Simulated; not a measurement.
# Ti3Cd: single points about a listed cell

A set of self-consistent runs on Ti3Cd under further strains and shifts, distortions that keep the symmetry, other functionals, to map its energy surface near the listed cell.

Computed with an electronic-structure code (DFT PBEsol, scalar-relativistic, plane waves, PAW, unless a step's input says otherwise).

## (1) The structure to begin with

Symmetry: Pm-3m, No. 221, cubic system. The conventional cell has a = 4.151 Å, b = 4.151 Å, c = 4.151 Å, α = 90.00°, β = 90.00°, γ = 90.00°. Around Ti (site symmetry 4/mmm) lie 4 Cd at 2.94 Å and 8 Ti at 2.94 Å. Cd (site symmetry m-3m) has 12 Ti at 2.94 Å as nearest neighbours.

Coordinates:

```
CELL_PARAMETERS angstrom
4.15101 0.00000 0.00000
0.00000 4.15101 0.00000
0.00000 0.00000 4.15101
ATOMIC_POSITIONS crystal
Ti 0.00000 0.50000 0.50000
Ti 0.50000 0.00000 0.50000
Ti 0.50000 0.50000 0.00000
Cd 0.00000 0.00000 0.00000
```

The structure comes from the Materials Project (structure only).

## (2) A change within a subgroup

Against the listed cell: strain xx, yy, zz, yz, xz, xy = +3.5, +3.5, +3.5, +1.0, +1.0, +1.0 %; atoms moved by 0.06 Å root mean square, at most 0.06 Å.

Contents of input.yaml:

```yaml
crystal:
  lattice:
    - [4.2965848856, 0.04151009, 0.04151009]
    - [0.04151009, 4.2965848856, 0.04151009]
    - [0.04151009, 0.04151009, 4.2965848856]
  atoms:
    - { symbol: Ti, position: [-0.0085497289, 0.5109125497, 0.5052837516] }
    - { symbol: Ti, position: [0.5052837516, -0.0085497289, 0.5109125497] }
    - { symbol: Ti, position: [0.5109125497, 0.5052837516, -0.0085497289] }
    - { symbol: Cd, position: [-0.0076465724, -0.0076465724, -0.0076465724] }
basis:
  ecutwfc: 420
kpoints:
  mp_grid: { grid: [9, 9, 9] }
hamiltonian:
  xc: pbesol
scf:
  occupations: { method: gaussian, width: 0.1 }
output:
  forces: true
  stress: true
  eigenvalues: true
  populations: true
```

Log:

```text
Warning: RAYON_NUM_THREADS=1 ignored (pool sized by the plan → 1); use --threads N
Engine: dft, x86_64-unknown-linux-gnu
Pseudopotentials: kind: paw
Pseudopotential: Ti, paw, valence charge 12, recommended cutoff 420 eV (normal), Ti.paw
Pseudopotential: Cd, paw, valence charge 20, recommended cutoff 420 eV (normal), Cd.paw
Functional definition: PBEsol
  exchange = pbesol_x
  correlation = pbesol_c
Crystal: 4 atoms, lattice volume = 79.296 Å³
Basis set: ecut = 420 eV, 1551 PW (Γ), exchange–correlation on 60×60×60 points (8 copies of the dense FFT grid, shifted against one another)
Bands: 34, of which v1, the nominal top of the filled ones, is band 28 counted from 1 (27 counted from 0)
Symmetry: 3 space group operations
Space group: R3 (ITA 146), of the structure as read, at distance tolerance 4.3e-5 Å
k-points: 125 of 729 (time reversal used)
Non-local potential: Ti, projectors of the file, l = 0: 3, l = 1: 2, l = 2: 3, l = 3: 1
Non-local potential: Cd, projectors of the file, l = 0: 3, l = 1: 2, l = 2: 2, l = 3: 1
PAW form: soft (Blöchl's): semilocal exchange-correlation on the pseudo side does not see the compensation charge
PAW frozen core: Ti, regenerated for the run's functional, and the local potential with it (the file was generated under x = pbe(κ = 0.804, μ = 0.2195149727645171), c = pbe(β = 0.06672455060314922))
PAW frozen core: Cd, regenerated for the run's functional, and the local potential with it (the file was generated under x = pbe(κ = 0.804, μ = 0.2195149727645171), c = pbe(β = 0.06672455060314922))
PAW one-centre angular grid: Ti, 590 points (default); XC on 64 Gauss nodes
PAW one-centre angular grid: Cd, 590 points (default); XC on 64 Gauss nodes
Initial density: superposition of atomic densities (neutral atoms: chi_scale 0, normalization atom), corrected by the library's trained network
Initial wavefunctions: pseudopotential atomic-orbital guess
Functional: x = pbesol(κ = 0.804, μ = 0.12345679012345678), c = pbesol(β = 0.046)
SCF iter   1: F=—  HF=-15605.230193 eV  |F-HF|=—  |Δ(HF+E_count)|=         —  Δρ=7.87e-3  dr2=4.35e-2  ethr=1.77e-3  ⟨swp⟩=3.5  Hψ=13002  notcnv=0
preconditioner: auto → Kerker (q_TF=auto, 2.575 Å⁻¹)  [metal: Δε(μ)=0.000 eV  Ē_g=5.465 eV  σ=0.100 eV  W_gap=0.00  n_scr=26 (ndim 8)  ℏωp=20.4 eV  f_vac=0.000  D(μ)=5.32/eV (n_scr^D=56)]
SCF iter   2: F=—  HF=-15605.220152 eV  |F-HF|=—  |Δ(HF+E_count)|=   1.00e-2  Δρ=2.81e-3  dr2=6.33e-3  ethr=7.77e-5  ⟨swp⟩=2.8  Hψ=8064  notcnv=0  defer=90
SCF iter   3: F=—  HF=-15605.218749 eV  |F-HF|=—  |Δ(HF+E_count)|=   1.40e-3  Δρ=7.16e-4  dr2=4.91e-4  ethr=1.13e-5  ⟨swp⟩=2.4  Hψ=5918  notcnv=0  defer=90
SCF iter   4: F=—  HF=-15605.218675 eV  |F-HF|=—  |Δ(HF+E_count)|=   7.36e-5  Δρ=1.64e-4  dr2=4.11e-5  ethr=8.77e-7  ⟨swp⟩=2.0  Hψ=4945  notcnv=0  defer=90
SCF iter   5: F=—  HF=-15605.218654 eV  |F-HF|=—  |Δ(HF+E_count)|=   2.10e-5  Δρ=7.89e-5  dr2=4.16e-6  ethr=7.33e-8  ⟨swp⟩=2.0  Hψ=5646  notcnv=0  defer=90
SCF iter   6: F=—  HF=-15605.218653 eV  |F-HF|=—  |Δ(HF+E_count)|=   1.36e-6  Δρ=1.46e-5  dr2=2.43e-7  ethr=7.42e-9  ⟨swp⟩=2.0  Hψ=7559  notcnv=0  defer=90
SCF iter   7: F=-15605.218653 eV  HF=-15605.218653 eV  |F-HF|=1.62e-8  |Δ(HF+E_count)|=   1.63e-8  Δρ=4.33e-6  dr2=2.03e-8  ethr=1.79e-10  ⟨swp⟩=7.1  Hψ=14669  notcnv=0
SCF 1 converged in 7 iterations: F = -15605.218653 eV  dr2 = 2.03e-8
SCF converged after 7 iterations
Free energy (F): -15605.218653 eV
Harris-Foulkes:  -15605.218653 eV  (|F-HF|=1.62e-8)
Internal energy: -15605.191905 eV  (E = F + TS)
E sigma→0 (E₀):  -15605.205279 eV
Entropy (-TS):   -0.026747 eV (-6.687 meV/atom)
Fermi energy:    12.220043 eV
--- Per-component energies (eV) ---
  E_band       = -936.693477
  E_kinetic    = 1311.727017
  E_local      = -5804.083553  (includes V_loc(G=0)·N_el)
  E_nonlocal   = 63.223035
  E_hartree    = 2559.396461
  E_xc         = -462.884075
  E_vxc        = -582.009273  (∫ρ·V_xc dr)
  E_paw        = -7077.285012  (= ΣΔE_a)
  E_vpaw       = -1044.347256  (= ΣTr[D̂ρ^β])
  E_aug_tail   = 0.000360  (compensation charges beyond the density's cutoff)
  E_ewald      = -6196.046252
  E_core_change = 0.760113  (= ΣΔE_core)
  E_smearing   = -0.026747  (= −TS)
  E_closure    = -0.000000  (closes the sum)
  Σ components = -15605.218653   (vs F -15605.218653, Δ=0.00e0)
--- Forces (eV/Å), atoms counted from 1 ---
  atom   1  Ti     0.12780042    -0.26254174    -0.10936501
  atom   2  Ti    -0.10936501     0.12780042    -0.26254174
  atom   3  Ti    -0.26254174    -0.10936501     0.12780042
  atom   4  Cd     0.24410667     0.24410667     0.24410667
  max |Σ_I F_I| component: 3.45e-7 eV/Å
--- Stress (GPa, compression-positive) ---
      -12.029119      -0.749315      -0.749315
       -0.749315     -12.029119      -0.749315
       -0.749315      -0.749315     -12.029119
  P = ⅓ Tr σ = -12.0291 GPa (-120.291 kbar)
--- Band table (eV; the first three rows and the last of 125) ---
  k-point 0: bands = ["-89.8830", "-50.9460", "-50.9460", "-50.9404", "-44.4627", "-44.3876", "-44.3876", "-20.9335", "-20.9120", "-20.9120", "-20.7913", "-20.7913", "-20.7602", "-20.6105", "-20.5596", "-20.5596", "3.9689", "3.9689", "4.0688", "4.0688", "4.0702", "5.4812", "9.8094", "11.5000", "11.5000", "11.5427", "11.6588", "11.6588", "13.7067", "13.7147", "13.7147", "13.9011", "14.0133", "14.0133"]
  k-point 1: bands = ["-89.8830", "-50.9460", "-50.9460", "-50.9404", "-44.4608", "-44.3896", "-44.3876", "-20.9278", "-20.9073", "-20.9066", "-20.7937", "-20.7915", "-20.7611", "-20.6157", "-20.5663", "-20.5626", "3.9764", "3.9877", "4.0715", "4.0728", "4.0745", "5.5949", "9.8480", "11.3051", "11.5522", "11.5693", "11.6650", "11.6779", "13.2992", "13.3441", "13.5219", "13.9040", "14.2670", "14.2998"]
  k-point 2: bands = ["-89.8830", "-50.9460", "-50.9460", "-50.9404", "-44.4554", "-44.3949", "-44.3875", "-20.9132", "-20.8942", "-20.8910", "-20.7988", "-20.7941", "-20.7635", "-20.6314", "-20.5828", "-20.5703", "3.9953", "4.0339", "4.0779", "4.0831", "4.0866", "5.9326", "9.8363", "10.8332", "11.5662", "11.6267", "11.6935", "11.8337", "12.9298", "12.9826", "13.2305", "13.7948", "14.2453", "14.3415"]
  k-point 124: bands = ["-89.8830", "-50.9461", "-50.9461", "-50.9405", "-44.4202", "-44.4089", "-44.4076", "-20.9465", "-20.9346", "-20.9321", "-20.9189", "-20.6885", "-20.6880", "-20.6798", "-20.5399", "-20.5374", "3.9893", "3.9902", "3.9917", "4.2254", "4.2258", "8.2816", "10.6177", "10.7977", "10.9128", "11.6247", "11.7976", "11.8455", "12.5887", "12.7888", "12.8295", "12.9846", "13.8381", "14.0477"]
--- Löwdin populations: 4 sites ---
  site symbol       q [e]
     0     Ti     11.9812
     1     Ti     11.9812
     2     Ti     11.9812
     3     Cd     19.0589
  spilling = 0.017812 (of n_electrons = 56.000000)
```

Run time: 15 s. Hardware: 1 thread of an x86-64 CPU, shared host; peak memory 0.53 GiB.

By site:

| atom | Löwdin electrons |
| --- | --- |
| Ti1 | 11.98 |
| Ti2 | 11.98 |
| Ti3 | 11.98 |
| Cd4 | 19.06 |

The Löwdin counts miss 1.00 of the 56 electrons, which the atomic orbitals do not span, so they are no charges.

## (3) Another functional, on a distorted cell: r2SCAN

The change: strain xx, yy, zz, yz, xz, xy = +0.7, +0.7, +0.7, +0.0, +0.0, +0.0 %.

Contents of input.yaml:

```yaml
crystal:
  lattice:
    - [4.1792773713, 0.0, 0.0]
    - [0.0, 4.1792773713, 0.0]
    - [0.0, 0.0, 4.1792773713]
  atoms:
    - { symbol: Ti, position: [0.0, 0.5, 0.5] }
    - { symbol: Ti, position: [0.5, 0.0, 0.5] }
    - { symbol: Ti, position: [0.5, 0.5, 0.0] }
    - { symbol: Cd, position: [0.0, 0.0, 0.0] }
basis:
  ecutwfc: 500
kpoints:
  mp_grid: { grid: [10, 10, 10] }
hamiltonian:
  xc: r2scan
scf:
  occupations: { method: gaussian, width: 0.1 }
output:
  forces: true
  stress: true
  eigenvalues: true
```

Log (excerpt; [...] marks lines left out):

```text
Warning: RAYON_NUM_THREADS=1 ignored (pool sized by the plan → 1); use --threads N
[...]
[... 1 set-up line as earlier in the session ...]
Pseudopotential: Ti, paw, valence charge 12, recommended cutoff 500 eV (meta_gga), Ti.paw
Pseudopotential: Cd, paw, valence charge 20, recommended cutoff 500 eV (meta_gga), Cd.paw
Functional definition: r2SCAN
[...]
Crystal: 4 atoms, lattice volume = 72.997 Å³
Basis set: ecut = 500 eV, 1863 PW (Γ), exchange–correlation on 128×128×128 points (64 copies of the dense FFT grid, shifted against one another)
Bands: 34, of which v1, the nominal top of the filled ones, is band 28 counted from 1 (27 counted from 0)
Symmetry: 48 space group operations
Space group: Pm-3m (ITA 221), of the structure as read, at distance tolerance 4.2e-5 Å
k-points: 56 of 1000
[...]
SCF iter   1: F=—  HF=-15781.125511 eV  |F-HF|=—  |Δ(HF+E_count)|=         —  Δρ=1.64e-2  dr2=2.07e-1  dr2_τ=3.02e-2  ethr=1.77e-3  ⟨swp⟩=3.4  Hψ=5827  notcnv=0
[...]
SCF iter   7: F=-15781.150550 eV  HF=-15781.150550 eV  |F-HF|=1.49e-8  |Δ(HF+E_count)|=   6.67e-8  Δρ=5.84e-6  dr2=2.92e-8  dr2_τ=7.52e-10  ethr=1.79e-10  ⟨swp⟩=8.6  Hψ=6993  notcnv=0
[...]
SCF converged after 7 iterations
Free energy (F): -15781.150550 eV
[...]
E sigma→0 (E₀):  -15781.138412 eV
Entropy (-TS):   -0.024276 eV (-6.069 meV/atom)
Fermi energy:    13.640368 eV
[...]
--- Forces (eV/Å), atoms counted from 1 ---
  atom   1  Ti     0.00000000     0.00000000     0.00000000
  atom   2  Ti    -0.00000000    -0.00000000    -0.00000000
  atom   3  Ti    -0.00000000    -0.00000000     0.00000000
  atom   4  Cd    -0.00000000     0.00000000     0.00000000
[...]
--- Stress (GPa, compression-positive) ---
       -3.368668      -0.000000       0.000000
       -0.000000      -3.368668       0.000000
        0.000000       0.000000      -3.368668
  P = ⅓ Tr σ = -3.3687 GPa (-33.687 kbar)
--- Band table (eV; the first three rows and the last of 56) ---
[...]
```

Wall time 7 s (1 thread of an x86-64 CPU, shared host); peak memory 0.63 GiB.

## (4) A distortion that keeps the symmetry

The change: strain xx, yy, zz, yz, xz, xy = +1.4, +1.4, +1.4, +0.0, +0.0, +0.0 %.

input.yaml, as its differences from that of step 3:

```diff
@@ -2,5 +2,5 @@
   lattice:
-    - [4.1792773713, 0.0, 0.0]
-    - [0.0, 4.1792773713, 0.0]
-    - [0.0, 0.0, 4.1792773713]
+    - [4.209579737, 0.0, 0.0]
+    - [0.0, 4.209579737, 0.0]
+    - [0.0, 0.0, 4.209579737]
   atoms:
@@ -11,3 +11,3 @@
 basis:
-  ecutwfc: 500
+  ecutwfc: 420
 kpoints:
@@ -15,3 +15,3 @@
 hamiltonian:
-  xc: r2scan
+  xc: pbesol
 scf:
```

Log (excerpt; [...] marks lines left out):

```text
Warning: RAYON_NUM_THREADS=1 ignored (pool sized by the plan → 1); use --threads N
[...]
[... 4 set-up lines as earlier in the session ...]
[...]
Crystal: 4 atoms, lattice volume = 74.596 Å³
Basis set: ecut = 420 eV, 1419 PW (Γ), exchange–correlation on 60×60×60 points (8 copies of the dense FFT grid, shifted against one another)
Bands: 34, of which v1, the nominal top of the filled ones, is band 28 counted from 1 (27 counted from 0)
[... 2 set-up lines as earlier in the session ...]
k-points: 56 of 1000
[...]
SCF iter   1: F=—  HF=-15605.590136 eV  |F-HF|=—  |Δ(HF+E_count)|=         —  Δρ=7.93e-3  dr2=3.92e-2  ethr=1.77e-3  ⟨swp⟩=3.4  Hψ=5787  notcnv=0
[...]
SCF iter   7: F=-15605.579066 eV  HF=-15605.579066 eV  |F-HF|=7.35e-9  |Δ(HF+E_count)|=   4.27e-9  Δρ=3.00e-6  dr2=9.67e-9  ethr=1.79e-10  ⟨swp⟩=7.3  Hψ=6424  notcnv=0
[...]
SCF converged after 7 iterations
Free energy (F): -15605.579066 eV
[...]
E sigma→0 (E₀):  -15605.566103 eV
Entropy (-TS):   -0.025925 eV (-6.481 meV/atom)
Fermi energy:    13.166132 eV
[...]
--- Forces (eV/Å), atoms counted from 1 ---
  atom   1  Ti     0.00000000    -0.00000000     0.00000000
  atom   2  Ti     0.00000000    -0.00000000     0.00000000
  atom   3  Ti     0.00000000     0.00000000     0.00000000
  atom   4  Cd     0.00000000     0.00000000     0.00000000
[...]
--- Stress (GPa, compression-positive) ---
       -8.368974      -0.000000       0.000000
        0.000000      -8.368974       0.000000
        0.000000       0.000000      -8.368974
  P = ⅓ Tr σ = -8.3690 GPa (-83.690 kbar)
--- Band table (eV; the first three rows and the last of 56) ---
[...]
```

Run time: 3.5 s. Hardware: 1 thread of an x86-64 CPU, shared host; peak memory 0.46 GiB.

## (5) A change within the space group

The change: strain xx, yy, zz, yz, xz, xy = -2.3, -2.3, -2.3, +0.0, +0.0, +0.0 %.

input.yaml, as its differences from that of step 4:

```diff
@@ -2,5 +2,5 @@
   lattice:
-    - [4.209579737, 0.0, 0.0]
-    - [0.0, 4.209579737, 0.0]
-    - [0.0, 0.0, 4.209579737]
+    - [4.0571961966, 0.0, 0.0]
+    - [0.0, 4.0571961966, 0.0]
+    - [0.0, 0.0, 4.0571961966]
   atoms:
```

Log (excerpt; [...] marks lines left out):

```text
Warning: RAYON_NUM_THREADS=1 ignored (pool sized by the plan → 1); use --threads N
[...]
[... 4 set-up lines as earlier in the session ...]
[...]
Crystal: 4 atoms, lattice volume = 66.785 Å³
Basis set: ecut = 420 eV, 1309 PW (Γ), exchange–correlation on 60×60×60 points (8 copies of the dense FFT grid, shifted against one another)
Bands: 34, of which v1, the nominal top of the filled ones, is band 28 counted from 1 (27 counted from 0)
[... 1 set-up line as earlier in the session ...]
Space group: Pm-3m (ITA 221), of the structure as read, at distance tolerance 4.1e-5 Å
k-points: 56 of 1000
[...]
SCF iter   1: F=—  HF=-15605.751504 eV  |F-HF|=—  |Δ(HF+E_count)|=         —  Δρ=8.26e-3  dr2=3.79e-2  ethr=1.77e-3  ⟨swp⟩=3.2  Hψ=5744  notcnv=0
[...]
SCF iter   7: F=-15605.739453 eV  HF=-15605.739453 eV  |F-HF|=6.70e-9  |Δ(HF+E_count)|=   1.09e-8  Δρ=2.44e-6  dr2=8.35e-9  ethr=1.79e-10  ⟨swp⟩=7.6  Hψ=6288  notcnv=0
[...]
SCF converged after 7 iterations
Free energy (F): -15605.739453 eV
[...]
E sigma→0 (E₀):  -15605.728790 eV
Entropy (-TS):   -0.021326 eV (-5.332 meV/atom)
Fermi energy:    15.033777 eV
[...]
--- Forces (eV/Å), atoms counted from 1 ---
  atom   1  Ti     0.00000000     0.00000000     0.00000000
  atom   2  Ti     0.00000000    -0.00000000     0.00000000
  atom   3  Ti    -0.00000000    -0.00000000     0.00000000
  atom   4  Cd     0.00000000     0.00000000    -0.00000000
[...]
--- Stress (GPa, compression-positive) ---
        2.887555       0.000000       0.000000
       -0.000000       2.887555       0.000000
        0.000000       0.000000       2.887555
  P = ⅓ Tr σ = 2.8876 GPa (28.876 kbar)
--- Band table (eV; the first three rows and the last of 56) ---
[...]
```

It took 3.3 s on 1 thread of an x86-64 CPU, shared host; peak memory 0.46 GiB.

## (6) A distortion that keeps the symmetry

What differs from the listed cell: strain xx, yy, zz, yz, xz, xy = -2.4, -2.4, -2.4, +0.0, +0.0, +0.0 %.

input.yaml, as its differences from that of step 5:

```diff
@@ -2,5 +2,5 @@
   lattice:
-    - [4.0571961966, 0.0, 0.0]
-    - [0.0, 4.0571961966, 0.0]
-    - [0.0, 0.0, 4.0571961966]
+    - [4.0499734409, 0.0, 0.0]
+    - [0.0, 4.0499734409, 0.0]
+    - [0.0, 0.0, 4.0499734409]
   atoms:
```

Log (excerpt; [...] marks lines left out):

```text
Warning: RAYON_NUM_THREADS=1 ignored (pool sized by the plan → 1); use --threads N
[...]
[... 4 set-up lines as earlier in the session ...]
[...]
Crystal: 4 atoms, lattice volume = 66.429 Å³
Basis set: ecut = 420 eV, 1309 PW (Γ), exchange–correlation on 60×60×60 points (8 copies of the dense FFT grid, shifted against one another)
Bands: 34, of which v1, the nominal top of the filled ones, is band 28 counted from 1 (27 counted from 0)
[... 1 set-up line as earlier in the session ...]
Space group: Pm-3m (ITA 221), of the structure as read, at distance tolerance 4.0e-5 Å
k-points: 56 of 1000
[...]
SCF iter   1: F=—  HF=-15605.744351 eV  |F-HF|=—  |Δ(HF+E_count)|=         —  Δρ=8.28e-3  dr2=3.78e-2  ethr=1.77e-3  ⟨swp⟩=3.1  Hψ=5744  notcnv=0
[...]
SCF iter   7: F=-15605.732276 eV  HF=-15605.732277 eV  |F-HF|=6.64e-9  |Δ(HF+E_count)|=   1.04e-8  Δρ=2.44e-6  dr2=8.25e-9  ethr=1.79e-10  ⟨swp⟩=7.6  Hψ=6293  notcnv=0
[...]
SCF converged after 7 iterations
Free energy (F): -15605.732276 eV
[...]
E sigma→0 (E₀):  -15605.721693 eV
Entropy (-TS):   -0.021168 eV (-5.292 meV/atom)
Fermi energy:    15.128917 eV
[...]
--- Forces (eV/Å), atoms counted from 1 ---
  atom   1  Ti     0.00000000    -0.00000000    -0.00000000
  atom   2  Ti     0.00000000    -0.00000000     0.00000000
  atom   3  Ti     0.00000000     0.00000000     0.00000000
  atom   4  Cd     0.00000000     0.00000000     0.00000000
[...]
--- Stress (GPa, compression-positive) ---
        3.575242       0.000000       0.000000
        0.000000       3.575242       0.000000
        0.000000       0.000000       3.575242
  P = ⅓ Tr σ = 3.5752 GPa (35.752 kbar)
--- Band table (eV; the first three rows and the last of 56) ---
[...]
```

Wall time 3.3 s (1 thread of an x86-64 CPU, shared host); peak memory 0.46 GiB.

## (7) Results

| step | case | energy (meV/atom) | pressure (GPa) | largest force (eV/Å) | gap on the mesh (eV) |
| --- | --- | --- | --- | --- | --- |
| 2 | a change within a subgroup | +0.0 | -12.0 | 0.42 | 0.00 |
| 3 | another functional, on a distorted cell: r2SCAN | n/a | -3.4 | 0.00 | 0.00 |
| 4 | a distortion that keeps the symmetry | -90.2* | -8.4 | 0.00 | 0.00 |
| 5 | a change within the space group | -130.9* | 2.9 | 0.00 | 0.00 |
| 6 | a distortion that keeps the symmetry | -129.1* | 3.6 | 0.00 | 0.00 |

Energies are counted from step 2, with the smearing taken to zero; a star marks another k mesh, which can shift energies by itself, so starred rows don't rank against the others. Other atoms or functionals have another zero of energy (n/a). A gap of 0.00 means none on the mesh at this level.

What this shows: Among the distorted cells of the listed formula and level the largest force, 0.42 eV/Å, acts on Cd4 in step 2. The pressure is 3.6 GPa in the smallest cell and -12.0 GPa in the largest; between them shape and moved atoms count too. The distorted cells of the listed formula and level show no gap on the mesh.
